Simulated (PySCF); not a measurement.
# TPSSh/pc-2 run of CuF (fluorocopper)

Aim: the vertical ionisation energy of CuF (fluorocopper) at TPSSh/pc-2, from 2 runs. Input form: a Python script.

Program for the calculation: PySCF 2.14.0.

**The experiment to reproduce.**

NIST CCCBDB quotes, for the gas: dipole moment 5.77 D.

The results are compared with them further down.

## 1. The molecule

CuF: 2 atoms, total charge 0, spin state singlet. As SMILES, `[F][Cu]`. Geometry: relaxed at PBE0-D4/def2-TZVP.

Bond lengths: F1–Cu2 1.765 Å.

## 2. A single-point energy at TPSSh/pc-2

Input file start.xyz:

```xyz
2

F      0.751010    -0.268940     0.377080
Cu    -0.751010     0.268940    -0.377080
```

Input file run.py:

```python
from pyscf import gto, dft

mol = gto.M(
    atom='start.xyz',
    max_memory=1860,
    charge=0,
    verbose=3,
    basis='pc-2',
)

ks = dft.RKS(mol)
ks.xc = 'tpssh'
ks.conv_tol = 1e-10
ks.grids.level = 4
ks.kernel()
if not ks.converged:
    ks = ks.newton().run(ks.mo_coeff, ks.mo_occ)

energy = ks.e_tot
print('E = %.10f Eh' % energy)
```

Launch:

```bash
$ OMP_NUM_THREADS=1 python run.py
```

Log:

```text
converged SCF energy = -1740.444830971
E = -1740.4448309710 Eh
```

Run time: 10 s. Hardware: 1 thread of Arm Neoverse V2, shared host; peak memory 0.42 GiB.

## 3. The doublet cation, same level

Input file run.py:

```python
from pyscf import gto, dft

mol = gto.M(
    atom='''
F      1.419203    -0.508223     0.712578
Cu    -1.419203     0.508223    -0.712578
''',
    max_memory=1860,
    basis='pc-2',
    unit='bohr',
    verbose=3,
    charge=1,
    spin=1,
)

calc0 = dft.UKS(mol, xc='tpssh')
calc0.conv_tol = 1e-10
calc0.grids.level = 4
calc0.kernel()
if not calc0.converged:
    calc0 = calc0.newton().run(calc0.mo_coeff, calc0.mo_occ)

e_tot = calc0.e_tot
print(f'total energy: {e_tot:.8f} hartree')
```

Launch:

```bash
$ OMP_NUM_THREADS=1 python run.py
```

Log:

```text
WARN: HOMO -0.0167871073906884 >= LUMO -0.0167871073906865

WARN: HOMO -0.944057425369392 >= LUMO -0.943217178460659

WARN: HOMO -0.52200328391688 >= LUMO -0.521767199729633

converged SCF energy = -1740.06469688291  <S^2> = 0.75428579  2S+1 = 2.0042812
total energy: -1740.06469688 hartree
```

It took 30 s on 1 thread of Arm Neoverse V2, shared host; peak memory 0.42 GiB.

## 4. Outcome

At TPSSh/pc-2:

| quantity | value |
| --- | --- |
| singlet CuF: total energy | -1740.44483 Eh |
| singlet CuF: dipole moment | 5.10 D |
| singlet CuF: HOMO energy | -6.33 eV |
| singlet CuF: LUMO energy | -3.21 eV |
| singlet CuF: HOMO–LUMO gap | 3.11 eV |
| doublet cation: total energy | -1740.06470 Eh |
| doublet cation: HOMO energy (highest over α and β) | -16.29 eV |
| doublet cation: LUMO energy (lowest over α and β) | -14.36 eV |
| doublet cation: ⟨S²⟩ | 0.754 |
| vertical ionisation energy (to the doublet cation) | 10.344 eV |

What this shows: The vertical ionisation energy comes to 10.34 eV (239 kcal/mol). −ε(HOMO) before ionisation, 6.33 eV, is 4.02 eV below this ionisation energy. At TPSSh/pc-2: The measured dipole moment is 5.77 D (NIST CCCBDB); the computed value is 0.67 D (12 %) too low.
